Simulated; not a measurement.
Program: an electronic-structure code.

input.yaml

```yaml
crystal:
  lattice:
    - [5.6253, 0.0, 0.0]
    - [0.0, 10.0518, 0.0]
    - [0.0, 0.0, 16.218975]
  atoms:
    - { symbol: Pb, position: [0.74165232, 0.33116732, 0.03481544] }
    - { symbol: Pb, position: [0.2517381, 0.48784819, 0.15955733] }
    - { symbol: O, position: [0.5, 0.0, 0.0616562] }
    - { symbol: O, position: [0.0, 0.0, 0.0616562] }
    - { symbol: Pb, position: [0.50297535, 0.26231639, 0.28049661] }
    - { symbol: Pb, position: [0.94606291, 0.66483117, 0.29776353] }
    - { symbol: O, position: [0.2974744, 0.07592433, 0.27627013] }
    - { symbol: O, position: [0.69679654, 0.24488008, 0.16341505] }
    - { symbol: Pb, position: [0.7545324, 0.66900095, 0.07512864] }
    - { symbol: Pb, position: [0.24721917, 0.86660967, 0.01919607] }
    - { symbol: O, position: [0.5, 0.5, 0.0616562] }
    - { symbol: O, position: [0.0, 0.5, 0.0616562] }
    - { symbol: Pb, position: [0.4077147, 0.83473099, 0.25765623] }
    - { symbol: Pb, position: [0.75399214, 1.02366834, 0.15233163] }
    - { symbol: O, position: [0.15902019, 0.71264059, 0.17959955] }
    - { symbol: O, position: [0.65482119, 0.66249643, 0.21406539] }
    - { symbol: Pb, position: [0.95588014, 1.03104343, 0.33091187] }
basis:
  ecutwfc: 500.0
kpoints:
  mp_grid: { grid: [2, 1, 1] }
hamiltonian:
  xc: r2scan
  dispersion: d3bj
scf:
  occupations: { method: fermi_dirac, width: 0.02 }
  lower_state_search: "off"
neb:
  images: 5
  f_tol: 0.05
  initial_path: idpp
  max_iterations: 16
  constraints: [{ sites: [2, 3, 10, 11] }]
  final_atoms:
    - { symbol: Pb, position: [0.7545324, 0.16900095, 0.07512864] }
    - { symbol: Pb, position: [0.4077147, 0.33473099, 0.25765623] }
    - { symbol: O, position: [0.5, 0.0, 0.0616562] }
    - { symbol: O, position: [0.0, 0.0, 0.0616562] }
    - { symbol: Pb, position: [0.4077147, 0.33473099, 0.25765623] }
    - { symbol: Pb, position: [0.50297535, 0.76231639, 0.28049661] }
    - { symbol: O, position: [0.15902019, 0.21264059, 0.17959955] }
    - { symbol: O, position: [0.65482119, 0.16249643, 0.21406539] }
    - { symbol: Pb, position: [0.74165232, 0.83116732, 0.03481544] }
    - { symbol: Pb, position: [0.2517381, 0.98784819, 0.15955733] }
    - { symbol: O, position: [0.5, 0.5, 0.0616562] }
    - { symbol: O, position: [0.0, 0.5, 0.0616562] }
    - { symbol: Pb, position: [0.50297535, 0.76231639, 0.28049661] }
    - { symbol: Pb, position: [0.7545324, 1.16900095, 0.07512864] }
    - { symbol: O, position: [0.2974744, 0.57592433, 0.27627013] }
    - { symbol: O, position: [0.69679654, 0.74488008, 0.16341505] }
    - { symbol: Pb, position: [0.95588014, 1.53104343, 0.33091187] }
  order_check: false
```

Run as:

```bash
$ dft run input.yaml --threads 4 --pin off --max-ram 10240MiB --backend cpu --events-out ev --progress --plain --runs-dir out
```

Question: What happens?

Answer: The input was rejected before any iteration.

```
Error: invalid value for `neb.final_atoms`: atoms 0 and 13 coincide, 0.00e0 Å apart — within crystal.symmetry.tolerance (1e-5 of a cell vector) on every axis, the bar that crystal.atoms meet: set the two apart
```
